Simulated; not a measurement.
Program: an electronic-structure code.

The input (input.yaml):

```yaml
crystal:
  lattice:
    - [-4.754, -2.744723, 4.33]
    - [4.754, -2.744723, 4.33]
    - [0.0, 5.489446, 4.33]
  atoms:
    - { symbol: Ga, position: [0.16526457, 0.163384, 0.16422652] }
    - { symbol: Al, position: [0.64931617, 0.64745766, 0.64827214] }
    - { symbol: Al, position: [0.85522084, 0.85330944, 0.85418672] }
    - { symbol: O, position: [0.59967187, 0.40260642, 0.74560022] }
    - { symbol: O, position: [0.7466613, 0.59775946, 0.40344826] }
    - { symbol: O, position: [0.40447765, 0.74476299, 0.59861633] }
    - { symbol: O, position: [0.4052606, 0.61040059, 0.24256363], spin: 0.15 }
    - { symbol: O, position: [0.24356, 0.40337106, 0.61125675], spin: 0.16 }
    - { symbol: O, position: [0.6123284, 0.24163012, 0.40420653], spin: 0.16 }
    - { symbol: Al, position: [0.8528157, 0.85153307, 0.34771849] }
    - { symbol: Al, position: [0.64627224, 0.64623935, 0.1474257] }
    - { symbol: Al, position: [0.15915953, 0.15538887, 0.63463226] }
    - { symbol: Al, position: [0.35231958, 0.35317776, 0.84573765] }
    - { symbol: O, position: [0.09787064, 0.90320095, 0.7492502] }
    - { symbol: O, position: [0.25046063, 0.07369787, 0.41009873] }
    - { symbol: O, position: [0.90680676, 0.248887, 0.59799916] }
    - { symbol: O, position: [0.89962371, 0.094667, 0.25112485], spin: 0.07 }
    - { symbol: O, position: [0.75261933, 0.90048024, 0.59681921] }
    - { symbol: O, position: [0.09319492, 0.7436044, 0.40514363] }
    - { symbol: Al, position: [0.8534437, 0.34688131, 0.85177663] }
    - { symbol: Al, position: [0.64816632, 0.14653137, 0.64529747] }
    - { symbol: Al, position: [0.1573679, 0.63378783, 0.15812763] }
    - { symbol: Al, position: [0.35509413, 0.84489013, 0.35122058] }
    - { symbol: O, position: [0.07559302, 0.40927034, 0.2493951] }
    - { symbol: O, position: [0.25079205, 0.59714923, 0.90575958] }
    - { symbol: O, position: [0.90511056, 0.74838263, 0.09683109] }
    - { symbol: O, position: [0.90240674, 0.59596451, 0.75157663] }
    - { symbol: O, position: [0.74548332, 0.40428978, 0.09215222] }
    - { symbol: O, position: [0.09654901, 0.2502831, 0.89861092], spin: 0.07 }
    - { symbol: Al, position: [0.34875923, 0.85094494, 0.85241628] }
    - { symbol: Al, position: [0.1484728, 0.64445905, 0.64708729] }
    - { symbol: Al, position: [0.63569004, 0.1572359, 0.15624716] }
    - { symbol: Al, position: [0.84681823, 0.35042392, 0.35406305] }
    - { symbol: O, position: [0.59905495, 0.904895, 0.24972003] }
    - { symbol: O, position: [0.75029716, 0.09596996, 0.904075] }
    - { symbol: O, position: [0.41117553, 0.24854639, 0.07452583] }
    - { symbol: O, position: [0.40618608, 0.09130798, 0.74445175] }
    - { symbol: O, position: [0.25211348, 0.89781432, 0.09549677], spin: 0.07 }
    - { symbol: O, position: [0.5978629, 0.75072653, 0.9013549] }
magnetization:
  spin_polarized: true
total_charge: -2
basis:
  ecutwfc: 420.0
kpoints:
  mp_grid: { grid: [2, 2, 2] }
hamiltonian:
  xc: pbe
  dispersion: d3bj
  pseudopotentials: { kind: paw, paw: { folder: soft_1 } }
scf:
  occupations: { method: fermi_dirac, width: 0.05 }
  lower_state_search: "off"
  max_iter: 57
neb:
  images: 5
  f_tol: 0.05
  initial_path: idpp
  max_iterations: 8
  spring: 2.0
  final_atoms:
    - { symbol: Ga, position: [0.33605555, 0.33605555, 0.33605555] }
    - { symbol: Al, position: [0.64551636, 0.64551636, 0.64551636] }
    - { symbol: Al, position: [0.85142073, 0.85142073, 0.85142073] }
    - { symbol: O, position: [0.59556812, 0.40290313, 0.75068827] }
    - { symbol: O, position: [0.75068826, 0.59556813, 0.40290312] }
    - { symbol: O, position: [0.40290313, 0.75068826, 0.59556812] }
    - { symbol: O, position: [0.40454013, 0.60057517, 0.24859141] }
    - { symbol: O, position: [0.24859142, 0.40454011, 0.60057517] }
    - { symbol: O, position: [0.60057516, 0.24859142, 0.40454012] }
    - { symbol: Al, position: [0.85275307, 0.85491877, 0.35226264] }
    - { symbol: Al, position: [0.64746626, 0.64792435, 0.15211002] }
    - { symbol: Al, position: [0.14542285, 0.14877819, 0.65449971] }
    - { symbol: Al, position: [0.34296129, 0.34164462, 0.8650986] }
    - { symbol: O, position: [0.09621958, 0.90108587, 0.75392473] }
    - { symbol: O, position: [0.25026956, 0.08968727, 0.42541002] }
    - { symbol: O, position: [0.90162019, 0.25004352, 0.59401945] }
    - { symbol: O, position: [0.88858441, 0.09551646, 0.25732366] }
    - { symbol: O, position: [0.74812757, 0.90293239, 0.59846362] }
    - { symbol: O, position: [0.09466302, 0.75521682, 0.40747263] }
    - { symbol: Al, position: [0.85491875, 0.35226266, 0.85275307] }
    - { symbol: Al, position: [0.64792433, 0.15211004, 0.64746626] }
    - { symbol: Al, position: [0.1487782, 0.6544997, 0.14542285] }
    - { symbol: Al, position: [0.34164464, 0.86509859, 0.34296129] }
    - { symbol: O, position: [0.08968728, 0.42541001, 0.25026956] }
    - { symbol: O, position: [0.25004351, 0.59401944, 0.90162021] }
    - { symbol: O, position: [0.90108589, 0.75392474, 0.09621955] }
    - { symbol: O, position: [0.90293239, 0.59846363, 0.74812757] }
    - { symbol: O, position: [0.75521683, 0.40747264, 0.094663] }
    - { symbol: O, position: [0.09551644, 0.25732365, 0.88858444] }
    - { symbol: Al, position: [0.35226266, 0.85275306, 0.85491877] }
    - { symbol: Al, position: [0.15211004, 0.64746625, 0.64792435] }
    - { symbol: Al, position: [0.6544997, 0.14542287, 0.14877819] }
    - { symbol: Al, position: [0.86509859, 0.3429613, 0.34164462] }
    - { symbol: O, position: [0.59401946, 0.9016202, 0.2500435] }
    - { symbol: O, position: [0.75392471, 0.09621957, 0.9010859] }
    - { symbol: O, position: [0.42541001, 0.25026957, 0.08968726] }
    - { symbol: O, position: [0.40747261, 0.09466301, 0.75521684] }
    - { symbol: O, position: [0.25732368, 0.88858442, 0.09551644] }
  order_check: true
```

Command:

```bash
$ dft run input.yaml --threads 4 --pin off --max-ram 10240MiB --backend cpu --events-out ev --progress --plain --runs-dir out
```

**Question.** What does the program answer?

**Answer.** The input was rejected before any iteration.

```
Error: invalid value for `neb.final_atoms`: lists 38 atoms but crystal.atoms has 39 — the final endpoint must contain the same atoms in the same order
```

Cost: the PBE-D3(BJ) path search behind this (39 atoms in its input) lasted 0.02 s of wall time on 4 threads of Arm Neoverse V2. The host was shared, and the program was a development build.
